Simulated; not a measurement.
**Ionisation energy and size from Co to Ir**

Aim: how ionisation energy and size change along these elements, and how far this level of theory lands from NIST. Each species and its ion are run in their NIST ground configurations.

Program: a radial shooting solver on a logarithmic mesh, Libxc functionals. Level of theory: Dirac Kohn-Sham, BLYP, spin-unpolarised, spherical densities, finite nucleus; open shells are shared between the two j in proportion to 2j + 1. These are calculated values, not measurements, unless marked.

1 further run of the same task is left out (set aside as unsound or not needed).

**1. Starting point**

```
species : Co, Rh, Ir
runs    : 6, each species and its next ion
```

**2. Co, [Ar] 3d7 4s2**

Settings of this run:

```text
Z 27
configuration [Ar] 3d7 4s2
relativity Dirac
functional b88,lyp
spin unpolarised
j_filling average
nucleus finite rms 3.7875 fm
c 137.035999084
```

**3. Co⁺, [Ar] 3d8**

Settings, as their differences from step 2:

```diff
@@ -1,3 +1,3 @@
 Z 27
-configuration [Ar] 3d7 4s2
+configuration [Ar] 3d8
 relativity Dirac
```

**4. Rh, [Kr] 4d8 5s1**

Settings of this run:

```text
Z 45
configuration [Kr] 4d8 5s1
relativity Dirac
functional b88,lyp
spin unpolarised
j_filling average
nucleus finite rms 4.4945 fm
c 137.035999084
```

**5. Rh⁺, [Kr] 4d8**

Settings, as their differences from step 4:

```diff
@@ -1,3 +1,3 @@
 Z 45
-configuration [Kr] 4d8 5s1
+configuration [Kr] 4d8
 relativity Dirac
```

**6. Ir, [Xe] 4f14 5d7 6s2**

Settings of this run:

```text
Z 77
configuration [Xe] 4f14 5d7 6s2
relativity Dirac
functional b88,lyp
spin unpolarised
j_filling average
nucleus finite rms 5.4032 fm
c 137.035999084
```

**7. Ir⁺, [Xe] 4f14 5d7 6s1**

Settings, as their differences from step 6:

```diff
@@ -1,3 +1,3 @@
 Z 77
-configuration [Xe] 4f14 5d7 6s2
+configuration [Xe] 4f14 5d7 6s1
 relativity Dirac
```

**Question.** What will these runs give? Wanted: for each run, species; configuration; Δ-SCF; NIST; −ε(HOMO); its level; widest level; its <r>.

As calculated:

```csv
species,configuration,Δ-SCF (eV),NIST (eV),−ε(HOMO) (eV),its level,widest level,its <r> (bohr)
Co,[Ar] 3d7 4s2,6.630,7.881 (exp.),5.414,4s1/2,4s1/2,2.89
Rh,[Kr] 4d8 5s1,7.549,7.459 (exp.),4.319,5s1/2,5s1/2,3.31
Ir,[Xe] 4f14 5d7 6s2,9.850,8.967 (exp.),6.262,6s1/2,6s1/2,2.91
```

**Reading.** Reference values: NIST Atomic Spectra Database (exp. measured, semi-emp. semi-empirical, theory a theoretical value adopted there). By these runs, which need not match the measured order, Ir holds its electron most tightly (9.850 eV) and Co least (6.630 eV); the widest outer orbital is the 5s1/2 of Rh. Against the measured or semi-empirical entries the Δ-SCF values err by -1.6 % on average (signed), at worst -15.9 % (Co). Spin polarisation and multiplet splitting are left out, so open shells lie too high by an amount that depends on their filling. Sharing an open shell by 2j + 1 raises it above the true ground level by a part of the spin-orbit splitting, which enters the differences from NIST.

**Sources of the measured values.**

NIST Atomic Spectra Database reports: ionisation energy of Co 7.88101 eV; ionisation energy of Rh 7.4589 eV; ionisation energy of Ir 8.96702 eV.

Time and hardware: 6 timed runs behind this took 0.13 to 0.24 s of wall time each (median 0.16 s), on one thread (processor not recorded).
